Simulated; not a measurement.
# InP: what a guessed cell relaxes into, part 3 of 4

The task: take a trial cell of InP to zero force and stress.

DFT PBE, scalar-relativistic, plane waves, PAW.

### 5 Final relaxation

The end of the coarse run is the new start.

Input file input.yaml:

```yaml
crystal:
  lattice:
    - [3.8759238525, 0.0, 0.0]
    - [0.0, 3.6155080726, 0.0]
    - [0.0, 0.0, 23.8]
  atoms:
    - { symbol: In, position: [0.5, 0.3751012421, 0.2941176471] }
    - { symbol: P, position: [0.0, 0.8750987579, 0.2941176471] }
  periodic: [true, true, false]
basis:
  ecutwfc: 420
kpoints:
  mp_grid: { grid: [14, 16, 1] }
hamiltonian:
  xc: pbe
scf:
  occupations: { method: gaussian, width: 0.1 }
output:
  forces: true
  stress: true
  eigenvalues: true
  write_density: true
  write_potential: true
  elf: true
  volumetric_format: npy
relax:
  adjacent_minimum: "off"
  f_tol: 0.01
  max_steps: 80
  cell: { stress_2d_tol: 0.02 }
```

Run with:

```console
dft run input.yaml --threads 1 --pin off --max-ram 2560MiB --backend cpu --events-out ev --progress --plain --runs-dir out
```

What it wrote:

```text
Warning: the atoms were moved onto the symmetric positions of the space group found under crystal.symmetry.tolerance 1.0e-5 (fractional; no operation is sought that the atoms, as they stand in a round, miss by more than twice it, and no atom is moved by as much as it), and the run uses the moved positions. Before a round's move an operation carried an atom to 8.98e-6 Å from where it should land, the largest such distance. Atom 0 (counting from 0) moved farthest, by 4.49e-6 Å; the longest move in fractions of the cell, of whichever atom, is 0.12 of the tolerance, in 1 round. To run the atoms as typed, lower crystal.symmetry.tolerance until the operations that they miss are no longer found, or set crystal.symmetry.detect: false (a key that needs symmetry detection or time reversal refuses this as the deck is read). The positions used, in the order of the run's atom list: position: [0.5, 0.3751, 0.2941176471]; position: [0.0, 0.8751, 0.2941176471];
Warning: RAYON_NUM_THREADS=1 ignored (pool sized by the plan → 1); use --threads N
Engine: dft, x86_64-unknown-linux-gnu
Pseudopotentials: kind: paw
Pseudopotential: In, paw, valence charge 13, recommended cutoff 420 eV (normal), In.paw
Pseudopotential: P, paw, valence charge 5, recommended cutoff 420 eV (normal), P.paw
Functional definition: PBE
  parameter kappa = 0.804
  parameter beta = 0.06672455060314922
  exchange = pbe_x(kappa = kappa, mu = beta*pi^2/3)
  correlation = pbe_c(beta = beta)
Crystal: 2 atoms, lattice volume = 333.520 Å³
Basis set: ecut = 420 eV, 6503 PW (Γ), exchange–correlation on 54×50×320 points (8 copies of the dense FFT grid, shifted against one another)
Bands: 13, of which v1, the nominal top of the filled ones, is band 9 counted from 1 (8 counted from 0)
Symmetry: 8 space group operations
Space group: Pmmm (ITA 47), of the structure as read, at distance tolerance 6.9e-5 Å
k-points: 72 of 224
Non-local potential: In, projectors of the file, l = 0: 2, l = 1: 2, l = 2: 2, l = 3: 2
Non-local potential: P, projectors of the file, l = 0: 2, l = 1: 2, l = 2: 2
PAW form: soft (Blöchl's): semilocal exchange-correlation on the pseudo side does not see the compensation charge
PAW one-centre angular grid: In, 590 points (default); XC on 64 Gauss nodes
PAW one-centre angular grid: P, 110 points (default); XC on 64 Gauss nodes
Initial density: superposition of atomic densities (neutral atoms: chi_scale 0, normalization atom), corrected by the library's trained network
Initial wavefunctions: pseudopotential atomic-orbital guess
Functional: x = pbe(κ = 0.804, μ = 0.2195149727645171), c = pbe(β = 0.06672455060314922)
SCF iter   1: F=—  HF=-6352.672491 eV  |F-HF|=—  |Δ(HF+E_count)|=         —  Δρ=1.59e-3  dr2=1.20e-2  ethr=1.77e-3  ⟨swp⟩=11.1  Hψ=8671  notcnv=0
preconditioner: auto → LDOS  [metal: Δε(μ)=0.038 eV  Ē_g=13.752 eV  σ=0.100 eV  W_gap=0.21  n_scr=18 (ndim 8)  ℏωp=8.6 eV  f_vac=0.790  D(μ)=1.29/eV (n_scr^D=6)  β→1.0]
SCF iter   2: F=—  HF=-6352.670001 eV  |F-HF|=—  |Δ(HF+E_count)|=   2.49e-3  Δρ=7.69e-4  dr2=2.03e-3  ethr=6.69e-5  ⟨swp⟩=3.5  Hψ=2700  notcnv=0  defer=4
SCF iter   3: F=—  HF=-6352.669753 eV  |F-HF|=—  |Δ(HF+E_count)|=   2.48e-4  Δρ=1.12e-4  dr2=6.03e-5  ethr=1.13e-5  ⟨swp⟩=2.8  Hψ=1677  notcnv=0  defer=4
SCF iter   4: F=—  HF=-6352.669716 eV  |F-HF|=—  |Δ(HF+E_count)|=   3.77e-5  Δρ=2.77e-5  dr2=4.58e-6  ethr=3.35e-7  ⟨swp⟩=3.4  Hψ=2003  notcnv=0  defer=4
SCF iter   5: F=—  HF=-6352.669718 eV  |F-HF|=—  |Δ(HF+E_count)|=   2.23e-6  Δρ=8.52e-6  dr2=2.97e-7  ethr=2.54e-8  ⟨swp⟩=3.0  Hψ=1951  notcnv=0  defer=4
iter 6 did not close the SCF: its close was put off until two iterations running show no level that it waits for move by more than its bar (scf_convergence_deferred on its scf_iter line)
SCF iter   6: F=-6352.669718 eV  HF=-6352.669718 eV  |F-HF|=4.57e-8  |Δ(HF+E_count)|=   2.23e-7  Δρ=5.80e-6  dr2=8.01e-8  ethr=5.56e-10  ⟨swp⟩=20.4  Hψ=10975  notcnv=0
iter 7 did not close the SCF: its close was put off until two iterations running show no level that it waits for move by more than its bar (scf_convergence_deferred on its scf_iter line)
SCF iter   7: F=-6352.669718 eV  HF=-6352.669718 eV  |F-HF|=6.65e-9  |Δ(HF+E_count)|=   1.57e-8  Δρ=1.03e-6  dr2=2.82e-9  ethr=4.45e-10  ⟨swp⟩=11.1  Hψ=7926  notcnv=0
SCF iter   8: F=-6352.669718 eV  HF=-6352.669718 eV  |F-HF|=1.11e-9  |Δ(HF+E_count)|=   6.71e-9  Δρ=9.96e-8  dr2=2.49e-11  ethr=1.56e-11  ⟨swp⟩=9.3  Hψ=7785  notcnv=0
SCF 1 converged in 8 iterations: F = -6352.669718 eV  dr2 = 2.49e-11
relax step   1: F+E_penalty+E_count = -6352.66971799 eV  Δ(F+E_penalty+E_count) = +0.000e0 eV  max|allowed force component| = 2.776e-24 eV/Å  Δτ_max = 0.0000 Å  P = -0.662 N/m  Ω = 333.520 Å³  fix = [c, alpha, beta]  reactions: c -0.000 N/m  (8 SCF iters, dr2 threshold 1.00e-7 eV, accepted)
Crystal: 2 atoms, lattice volume = 329.414 Å³
Basis set: ecut = 420 eV, 6439 PW (Γ), exchange–correlation on 54×50×320 points (8 copies of the dense FFT grid, shifted against one another)
Initial density: handed on by an earlier stage of this run
Initial wavefunctions: those handed on with the density
iter 1 solved again at ethr=9.46e-6 eV; its pass at ethr=3.10e-3 eV (dr2=1.70e-3 eV) is discarded
SCF iter   1: F=—  HF=-6352.700778 eV  |F-HF|=—  |Δ(HF+E_count)|=         —  Δρ=6.39e-4  dr2=1.64e-3  ethr=9.46e-6  ⟨swp⟩=3.3  Hψ=9029  notcnv=0
preconditioner: auto → LDOS  [metal: Δε(μ)=0.042 eV  Ē_g=13.863 eV  σ=0.100 eV  W_gap=0.23  n_scr=14 (ndim 8)  ℏωp=8.7 eV  f_vac=0.787  D(μ)=1.33/eV (n_scr^D=6)  β→1.0]
SCF iter   2: F=—  HF=-6352.700538 eV  |F-HF|=—  |Δ(HF+E_count)|=   2.40e-4  Δρ=1.69e-4  dr2=1.29e-4  ethr=9.12e-6  ⟨swp⟩=2.9  Hψ=1685  notcnv=0
SCF iter   3: F=—  HF=-6352.700473 eV  |F-HF|=—  |Δ(HF+E_count)|=   6.58e-5  Δρ=8.14e-5  dr2=2.39e-5  ethr=7.17e-7  ⟨swp⟩=3.0  Hψ=2125  notcnv=0
SCF iter   4: F=—  HF=-6352.700466 eV  |F-HF|=—  |Δ(HF+E_count)|=   6.76e-6  Δρ=1.65e-5  dr2=1.77e-6  ethr=1.33e-7  ⟨swp⟩=2.6  Hψ=1651  notcnv=0
SCF iter   5: F=-6352.700466 eV  HF=-6352.700466 eV  |F-HF|=1.01e-7  |Δ(HF+E_count)|=   1.92e-7  Δρ=5.42e-6  dr2=1.17e-7  ethr=1.11e-9  ⟨swp⟩=19.8  Hψ=11001  notcnv=0
SCF 2 converged in 5 iterations: F = -6352.700466 eV  dr2 = 1.17e-7
  Residual-converged pass: ⟨swp⟩=1.0  Hψ=1227  notcnv=0  max |occ|·‖R‖ = 7.0e-9 eV (tolerance 1.0e-8 eV)  dr2=1.17e-7  dr2_onsite=8.38e-9  max |Δocc| = 6.6e-10
relax step   2: F+E_penalty+E_count = -6352.70046571 eV  Δ(F+E_penalty+E_count) = -3.075e-2 eV  max|allowed force component| = 8.078e-28 eV/Å  Δτ_max = 0.0000 Å  P = -0.243 N/m  Ω = 329.414 Å³  energy of the carried Pulay correction = +1.501e-4 eV  fix = [c, alpha, beta]  reactions: c -0.000 N/m  (5 SCF iters, dr2 threshold 2.00e-7 eV, accepted)
Crystal: 2 atoms, lattice volume = 326.453 Å³
Basis set: ecut = 420 eV, 6399 PW (Γ), exchange–correlation on 54×50×320 points (8 copies of the dense FFT grid, shifted against one another)
iter 1 solved again at ethr=9.06e-6 eV; its pass at ethr=3.10e-3 eV (dr2=1.63e-3 eV) is discarded
SCF iter   1: F=—  HF=-6352.708571 eV  |F-HF|=—  |Δ(HF+E_count)|=         —  Δρ=6.43e-4  dr2=1.60e-3  ethr=9.06e-6  ⟨swp⟩=3.3  Hψ=9034  notcnv=0
preconditioner: auto → LDOS  [metal: Δε(μ)=0.015 eV  Ē_g=13.904 eV  σ=0.100 eV  W_gap=0.09  n_scr=12 (ndim 8)  ℏωp=8.7 eV  f_vac=0.787  D(μ)=1.27/eV (n_scr^D=6)  β→1.0]
SCF iter   2: F=—  HF=-6352.708244 eV  |F-HF|=—  |Δ(HF+E_count)|=   3.27e-4  Δρ=2.32e-4  dr2=1.88e-4  ethr=8.91e-6  ⟨swp⟩=2.2  Hψ=1358  notcnv=0
SCF iter   3: F=—  HF=-6352.708174 eV  |F-HF|=—  |Δ(HF+E_count)|=   6.98e-5  Δρ=3.36e-5  dr2=6.99e-6  ethr=1.04e-6  ⟨swp⟩=2.9  Hψ=1613  notcnv=0
SCF iter   4: F=—  HF=-6352.708176 eV  |F-HF|=—  |Δ(HF+E_count)|=   1.37e-6  Δρ=7.89e-6  dr2=3.35e-7  ethr=3.88e-8  ⟨swp⟩=3.1  Hψ=1901  notcnv=0
iter 5 did not close the SCF: its close was put off until two iterations running show no level that it waits for move by more than its bar (scf_convergence_deferred on its scf_iter line)
SCF iter   5: F=-6352.708176 eV  HF=-6352.708176 eV  |F-HF|=1.07e-8  |Δ(HF+E_count)|=   3.54e-7  Δρ=4.50e-6  dr2=5.64e-8  ethr=1.11e-9  ⟨swp⟩=19.0  Hψ=10638  notcnv=0
SCF iter   6: F=-6352.708176 eV  HF=-6352.708176 eV  |F-HF|=7.75e-9  |Δ(HF+E_count)|=   1.03e-8  Δρ=8.06e-7  dr2=1.95e-9  ethr=3.13e-10  ⟨swp⟩=11.0  Hψ=8123  notcnv=0
SCF 3 converged in 6 iterations: F = -6352.708176 eV  dr2 = 1.95e-9
relax step   3: F+E_penalty+E_count = -6352.70817599 eV  Δ(F+E_penalty+E_count) = -7.710e-3 eV  max|allowed force component| = 1.034e-25 eV/Å  Δτ_max = 0.0000 Å  P = +0.166 N/m  Ω = 326.453 Å³  energy of the carried Pulay correction = +2.601e-4 eV  fix = [c, alpha, beta]  reactions: c +0.000 N/m  (6 SCF iters, dr2 threshold 2.00e-7 eV, accepted)
Crystal: 2 atoms, lattice volume = 327.580 Å³
Basis set: ecut = 420 eV, 6403 PW (Γ), exchange–correlation on 54×50×320 points (8 copies of the dense FFT grid, shifted against one another)
iter 1 solved again at ethr=3.92e-7 eV; its pass at ethr=3.10e-3 eV (dr2=7.06e-5 eV) is discarded
SCF iter   1: F=—  HF=-6352.708461 eV  |F-HF|=—  |Δ(HF+E_count)|=         —  Δρ=9.96e-5  dr2=7.89e-5  ethr=3.92e-7  ⟨swp⟩=3.8  Hψ=7971  notcnv=0
preconditioner: auto → LDOS  [metal: Δε(μ)=0.021 eV  Ē_g=13.879 eV  σ=0.100 eV  W_gap=0.12  n_scr=12 (ndim 8)  ℏωp=8.7 eV  f_vac=0.787  D(μ)=1.29/eV (n_scr^D=6)  β→1.0]
SCF iter   2: F=—  HF=-6352.708432 eV  |F-HF|=—  |Δ(HF+E_count)|=   2.90e-5  Δρ=3.98e-5  dr2=6.67e-6  ethr=3.92e-7  ⟨swp⟩=2.5  Hψ=1522  notcnv=0
SCF iter   3: F=—  HF=-6352.708434 eV  |F-HF|=—  |Δ(HF+E_count)|=   1.41e-6  Δρ=9.46e-6  dr2=4.85e-7  ethr=3.71e-8  ⟨swp⟩=2.9  Hψ=1735  notcnv=0
iter 4 did not close the SCF: its close was put off until two iterations running show no level that it waits for move by more than its bar (scf_convergence_deferred on its scf_iter line)
SCF iter   4: F=-6352.708434 eV  HF=-6352.708434 eV  |F-HF|=3.39e-9  |Δ(HF+E_count)|=   6.06e-8  Δρ=3.34e-6  dr2=4.31e-8  ethr=4.84e-10  ⟨swp⟩=17.8  Hψ=10324  notcnv=0
iter 5 did not close the SCF: its close was put off until two iterations running show no level that it waits for move by more than its bar (scf_convergence_deferred on its scf_iter line)
SCF iter   5: F=-6352.708434 eV  HF=-6352.708434 eV  |F-HF|=8.09e-9  |Δ(HF+E_count)|=   1.07e-8  Δρ=8.78e-7  dr2=2.00e-9  ethr=2.39e-10  ⟨swp⟩=10.5  Hψ=7941  notcnv=0
SCF iter   6: F=-6352.708434 eV  HF=-6352.708434 eV  |F-HF|=9.34e-10  |Δ(HF+E_count)|=   7.82e-9  Δρ=1.25e-7  dr2=6.21e-11  ethr=1.11e-11  ⟨swp⟩=8.9  Hψ=7396  notcnv=0
SCF 4 converged in 6 iterations: F = -6352.708434 eV  dr2 = 6.21e-11
relax step   4: F+E_penalty+E_count = -6352.70843374 eV  Δ(F+E_penalty+E_count) = -2.577e-4 eV  max|allowed force component| = 5.364e-29 eV/Å  Δτ_max = 0.0000 Å  P = +0.028 N/m  Ω = 327.580 Å³  energy of the carried Pulay correction = +2.189e-4 eV  fix = [c, alpha, beta]  reactions: c +0.000 N/m  (6 SCF iters, dr2 threshold 8.70e-8 eV, accepted)
Crystal: 2 atoms, lattice volume = 327.806 Å³
Basis set: ecut = 420 eV, 6415 PW (Γ), exchange–correlation on 54×50×320 points (8 copies of the dense FFT grid, shifted against one another)
iter 1 solved again at ethr=1.65e-8 eV; its pass at ethr=3.10e-3 eV (dr2=2.98e-6 eV) is discarded
SCF iter   1: F=—  HF=-6352.708502 eV  |F-HF|=—  |Δ(HF+E_count)|=         —  Δρ=2.06e-5  dr2=3.44e-6  ethr=1.65e-8  ⟨swp⟩=3.4  Hψ=7849  notcnv=0
preconditioner: auto → LDOS  [metal: Δε(μ)=0.020 eV  Ē_g=13.875 eV  σ=0.100 eV  W_gap=0.11  n_scr=12 (ndim 8)  ℏωp=8.7 eV  f_vac=0.787  D(μ)=1.29/eV (n_scr^D=6)  β→1.0]
SCF iter   2: F=—  HF=-6352.708495 eV  |F-HF|=—  |Δ(HF+E_count)|=   7.15e-6  Δρ=8.59e-6  dr2=3.08e-7  ethr=1.65e-8  ⟨swp⟩=2.4  Hψ=1452  notcnv=0
SCF iter   3: F=—  HF=-6352.708434 eV  |F-HF|=—  |Δ(HF+E_count)|=   6.11e-5  Δρ=1.69e-6  dr2=1.79e-8  ethr=1.71e-9  ⟨swp⟩=2.8  Hψ=1608  notcnv=0
iter 4 did not close the SCF: its close was put off until two iterations running show no level that it waits for move by more than its bar (scf_convergence_deferred on its scf_iter line)
SCF iter   4: F=-6352.708434 eV  HF=-6352.708434 eV  |F-HF|=2.34e-9  |Δ(HF+E_count)|=   1.26e-8  Δρ=5.53e-7  dr2=1.18e-9  ethr=1.36e-11  ⟨swp⟩=14.7  Hψ=8661  notcnv=0
iter 5 did not close the SCF: its close was put off until two iterations running show no level that it waits for move by more than its bar (scf_convergence_deferred on its scf_iter line)
SCF iter   5: F=-6352.708434 eV  HF=-6352.708434 eV  |F-HF|=7.59e-10  |Δ(HF+E_count)|=   1.93e-9  Δρ=2.04e-7  dr2=1.01e-10  ethr=6.58e-12  ⟨swp⟩=7.9  Hψ=6880  notcnv=0
SCF iter   6: F=-6352.708434 eV  HF=-6352.708434 eV  |F-HF|=4.55e-11  |Δ(HF+E_count)|=  7.57e-10  Δρ=2.22e-8  dr2=1.75e-12  ethr=1.00e-12  ⟨swp⟩=7.4  Hψ=6525  notcnv=0
SCF 5 converged in 6 iterations: F = -6352.708434 eV  dr2 = 1.75e-12
relax step   5: F+E_penalty+E_count = -6352.70843407 eV  Δ(F+E_penalty+E_count) = -3.328e-7 eV  max|allowed force component| = 4.891e-29 eV/Å  Δτ_max = 0.0000 Å  P = -0.000 N/m  Ω = 327.806 Å³  energy of the carried Pulay correction = +2.108e-4 eV  fix = [c, alpha, beta]  reactions: c -0.000 N/m  (6 SCF iters, accepted)
Basis set: ecut = 420 eV, 6415 PW (Γ), exchange–correlation on 50×50×320 points (8 copies of the dense FFT grid, shifted against one another)
Initial wavefunctions: pseudopotential atomic-orbital guess (no wavefunctions were taken with the density)
iter 1 solved again at ethr=1.50e-7 eV; its pass at ethr=3.10e-3 eV (dr2=2.70e-5 eV) is discarded
SCF iter   1: F=—  HF=-6352.708359 eV  |F-HF|=—  |Δ(HF+E_count)|=         —  Δρ=2.28e-5  dr2=2.45e-7  ethr=1.50e-7  ⟨swp⟩=5.7  Hψ=13062  notcnv=0
preconditioner: auto → LDOS  [metal: Δε(μ)=0.020 eV  Ē_g=13.875 eV  σ=0.100 eV  W_gap=0.11  n_scr=12 (ndim 8)  ℏωp=8.7 eV  f_vac=0.787  D(μ)=1.28/eV (n_scr^D=6)  β→1.0]
SCF iter   2: F=—  HF=-6352.708305 eV  |F-HF|=—  |Δ(HF+E_count)|=   5.44e-5  Δρ=3.20e-6  dr2=2.19e-8  ethr=1.36e-9  ⟨swp⟩=3.2  Hψ=2076  notcnv=0
SCF iter   3: F=—  HF=-6352.708305 eV  |F-HF|=—  |Δ(HF+E_count)|=   7.86e-9  Δρ=1.73e-6  dr2=7.90e-9  ethr=1.22e-10  ⟨swp⟩=2.8  Hψ=1931  notcnv=0
SCF iter   4: F=—  HF=-6352.708305 eV  |F-HF|=—  |Δ(HF+E_count)|=   3.85e-9  Δρ=4.59e-7  dr2=5.32e-10  ethr=4.39e-11  ⟨swp⟩=2.5  Hψ=1705  notcnv=0
SCF iter   5: F=—  HF=-6352.708305 eV  |F-HF|=—  |Δ(HF+E_count)|=  5.16e-10  Δρ=1.21e-7  dr2=3.75e-11  ethr=2.96e-12  ⟨swp⟩=2.9  Hψ=1981  notcnv=0
SCF iter   6: F=-6352.708305 eV  HF=-6352.708305 eV  |F-HF|=6.37e-12  |Δ(HF+E_count)|=  6.28e-11  Δρ=9.95e-9  dr2=3.01e-13  ethr=1.00e-12  ⟨swp⟩=11.7  Hψ=7928  notcnv=0
SCF 6 converged in 6 iterations: F = -6352.708305 eV  dr2 = 3.01e-13
relax step   6: F+E_penalty+E_count = -6352.70830504 eV  Δ(F+E_penalty+E_count) = +1.290e-4 eV  max|allowed force component| = 5.049e-29 eV/Å  Δτ_max = 0.0000 Å  P = +0.000 N/m  Ω = 327.806 Å³  fix = [c, alpha, beta]  reactions: c -0.000 N/m  stress off target by 3.81e-3 N/m on what of the cell is left free  SCF on the basis re-selected at this cell (its energy is not comparable with the rows above)  (6 SCF iters)
basis re-selected at this cell: Δ(F+E_penalty+E_count) = +1.290e-4 eV, ΔP = +0.000 N/m vs the last step (what re-selecting the basis moved, of the pressure what is left beyond the Pulay correction that the steps carried, after the strain that the cell walked since its last selection, with what the two solves' SCF thresholds leave and, on support functions, any second-order correction that the steps lacked; it is no measure of the basis error at this ecutwfc). The dense FFT grid was sized anew with the basis: this SCF ran on 25×25×160 points, the steps before it on 27×25×160, so part of this shift can come from that change (see relax.cell in the input reference). This SCF's stress stands 3.81e-3 N/m from its target on what of the cell is left free (relax.cell.stress_2d_tol is 2.00e-2 N/m) and its largest allowed force component is 5.05e-29 eV/Å (relax.f_tol is 1.00e-2 eV/Å): within both
SCF converged after 6 iterations
Free energy (F): -6352.708305 eV
Harris-Foulkes:  -6352.708305 eV  (|F-HF|=6.37e-12)
Internal energy: -6352.701881 eV  (E = F + TS)
E sigma→0 (E₀):  -6352.705093 eV
Entropy (-TS):   -0.006424 eV (-3.212 meV/atom)
Fermi energy:    -4.875152 eV
--- Per-component energies (eV) ---
  E_band       = -265.074885
  E_kinetic    = 310.303174
  E_local      = -12534.364979  (includes V_loc(G=0)·N_el)
  E_nonlocal   = 401.048709
  E_hartree    = 6012.911627
  E_xc         = -275.445049
  E_vxc        = -158.140175  (∫ρ·V_xc dr)
  E_paw        = -4723.565123  (= ΣΔE_a)
  E_vpaw       = -309.744870  (= ΣTr[D̂ρ^β])
  E_aug_tail   = 0.000028  (compensation charges beyond the density's cutoff)
  E_ewald      = 4456.409731
  E_smearing   = -0.006424  (= −TS)
  E_closure    = 0.000000  (closes the sum)
  Σ components = -6352.708305   (vs F -6352.708305, Δ=0.00e0)
--- Forces (eV/Å), atoms counted from 1 ---
  atom   1  In    -0.00000000     0.00000000     0.00000000
  atom   2  P      0.00000000     0.00000000     0.00000000
  max |Σ_I F_I| component: 1.01e-28 eV/Å
--- 2D stress c σ (N/m, compression-positive) ---
       -0.003093       0.000000       0.000000
        0.000000       0.003805      -0.000000
        0.000000      -0.000000      -0.000000
  P = ½ c Tr σ = 0.0004 N/m
--- Band table (eV; the first three rows and the last of 72) ---
  k-point 0: bands = ["-19.4326", "-19.2108", "-19.1609", "-19.1328", "-19.1304", "-15.6475", "-7.0840", "-5.9971", "-5.9853", "-4.9619", "-1.0121 (-1.0127°)", "-0.5281", "0.4843"]
  k-point 1: bands = ["-19.4258", "-19.2069", "-19.1650", "-19.1349", "-19.1301", "-15.6201", "-7.0431", "-6.5469", "-5.9471", "-4.4508", "-0.9667 (-0.9672°)", "-0.5253", "0.4679"]
  k-point 2: bands = ["-19.4069", "-19.1953", "-19.1764", "-19.1410", "-19.1294", "-15.5380", "-7.4312", "-6.9215", "-5.7992", "-3.7182", "-0.8336 (-0.8342°)", "-0.5665", "0.4103"]
  k-point 71: bands = ["-19.5472", "-19.1908", "-19.1752", "-19.1725", "-18.9799", "-12.7482", "-8.9273", "-8.9173", "-7.8926", "-4.7298", "-1.1341", "1.0290", "1.0345"]
  ° read free of the cell's end (the report's vacuum.weakly_bound_levels)
--- Relaxed structure (5 steps of the walk, 5 accepted, 1 SCFs on fresh bases) ---
  F+E_penalty+E_count = -6352.70830504 eV   max|allowed force component| = 5.049e-29 eV/Å   (the final SCF, on the basis selected at the relaxed cell)
  cell:  # Å, volume = 327.8057 Å³
    - [3.712097526571415, 8.019208124466327e-33, 7.072795645732518e-81]
    - [7.48041313844865e-33, 3.710395481787339, 1.3664922193775074e-96]
    - [4.3430300174720455e-80, 8.995282037303527e-96, 23.8]
  atoms:
    - { symbol: In, position: [0.5000000000000001, 0.37510000000000004, 0.29411764710000005] }
    - { symbol: P, position: [7.674224310165844e-35, 0.8751000000000001, 0.29411764710000005] }
```

It took 2.5 min on 1 thread of Intel Xeon at 2.70GHz, shared host; peak memory 0.72 GiB.

The steps of the relaxation:

```
step  energy from step 1 (eV/cell)  largest force component (eV/Å)  area (Å²)
   1                        0.0000                          0.0000     14.013
   2                       -0.0307                          0.0000     13.841
   3                       -0.0385                          0.0000     13.716
   4                       -0.0387                          0.0000     13.764
   5                       -0.0387                          0.0000     13.773
   6                       -0.0386                          0.0000     13.773
```

Step 1 is the start. The plane-wave basis is chosen anew at step 6, where the geometry repeats and the energy can jump.

```csv
,before,after
a (Å),3.876,3.712
b (Å),3.616,3.710
γ (°),90.0,90.0
area (Å²/atom),7.01,6.89
thickness between outermost nuclei (Å),0.00,0.00
shortest distance (Å),2.650,2.624
layer group,pmmm (No. 37),p4/mmm (No. 61)
```

Density in a lattice plane of the grid's cell (edges 3.71 and 3.71 Å, at 0.294 of the third edge), which holds In and P.

Values in e/Å³, 12 rows by 12 columns:
```
 0.10  0.33  0.65  0.49  0.26  0.15  0.12  0.15  0.26  0.49  0.65  0.33
 0.09  0.32  0.65  0.49  0.26  0.15  0.12  0.15  0.26  0.49  0.65  0.32
 0.49  0.62  0.66  0.45  0.27  0.19  0.17  0.19  0.27  0.45  0.66  0.62
 0.62  0.60  0.52  0.39  0.34  0.36  0.39  0.36  0.34  0.39  0.52  0.60
 0.36  0.35  0.34  0.38  0.59  1.10  1.43  1.10  0.59  0.38  0.34  0.35
 0.19  0.20  0.26  0.50  1.57  4.03  5.54  4.03  1.57  0.50  0.26  0.20
 0.12  0.14  0.24  0.68  2.91  7.97 11.20  7.97  2.91  0.68  0.24  0.14
 0.12  0.14  0.24  0.67  2.86  7.83 10.99  7.83  2.86  0.67  0.24  0.14
 0.19  0.20  0.26  0.49  1.56  4.02  5.51  4.02  1.56  0.49  0.26  0.20
 0.36  0.36  0.34  0.38  0.61  1.14  1.48  1.14  0.61  0.38  0.34  0.36
 0.61  0.60  0.51  0.39  0.34  0.36  0.38  0.36  0.34  0.39  0.51  0.60
 0.49  0.63  0.67  0.45  0.27  0.19  0.17  0.19  0.27  0.45  0.67  0.63
```
Columns run along the first of these edges and rows up along the second, over one cell in 12 and 12 even steps from the bottom left corner. Atoms in the plane (fractional): In at (0.50, 0.38), P at (0.00, 0.88).

ELF in the same plane.

Values, 12 rows by 12 columns:
```
0.02 0.10 0.62 0.74 0.52 0.22 0.13 0.22 0.52 0.74 0.62 0.10
0.03 0.09 0.61 0.74 0.52 0.22 0.13 0.22 0.52 0.74 0.61 0.09
0.25 0.51 0.79 0.74 0.49 0.25 0.19 0.25 0.49 0.74 0.79 0.51
0.73 0.78 0.78 0.61 0.34 0.23 0.22 0.23 0.34 0.61 0.78 0.78
0.68 0.67 0.58 0.33 0.25 0.26 0.24 0.26 0.25 0.33 0.58 0.67
0.36 0.37 0.31 0.24 0.23 0.11 0.06 0.11 0.23 0.24 0.31 0.37
0.13 0.18 0.21 0.25 0.16 0.01 0.00 0.01 0.16 0.25 0.21 0.18
0.14 0.18 0.21 0.25 0.17 0.01 0.00 0.01 0.17 0.25 0.21 0.18
0.36 0.36 0.31 0.24 0.23 0.10 0.06 0.10 0.23 0.24 0.31 0.36
0.67 0.66 0.58 0.34 0.24 0.25 0.24 0.25 0.24 0.34 0.58 0.66
0.72 0.77 0.78 0.60 0.34 0.23 0.22 0.23 0.34 0.60 0.78 0.77
0.21 0.51 0.80 0.75 0.50 0.25 0.20 0.25 0.50 0.75 0.80 0.51
```
Columns run along the first of these edges and rows up along the second, over one cell in 12 and 12 even steps from the bottom left corner. Atoms in the plane (fractional): In at (0.50, 0.38), P at (0.00, 0.88).

Both are smooth fields of the valence electrons: close to the nuclei they are not physical.

The highest ELF values outside the cores: 0.90 beside P, off the lines to its neighbours, 1.0 Å from P; 0.82 in the shell around P, 0.9 Å from P.

(Continued in part 4 of 4.)
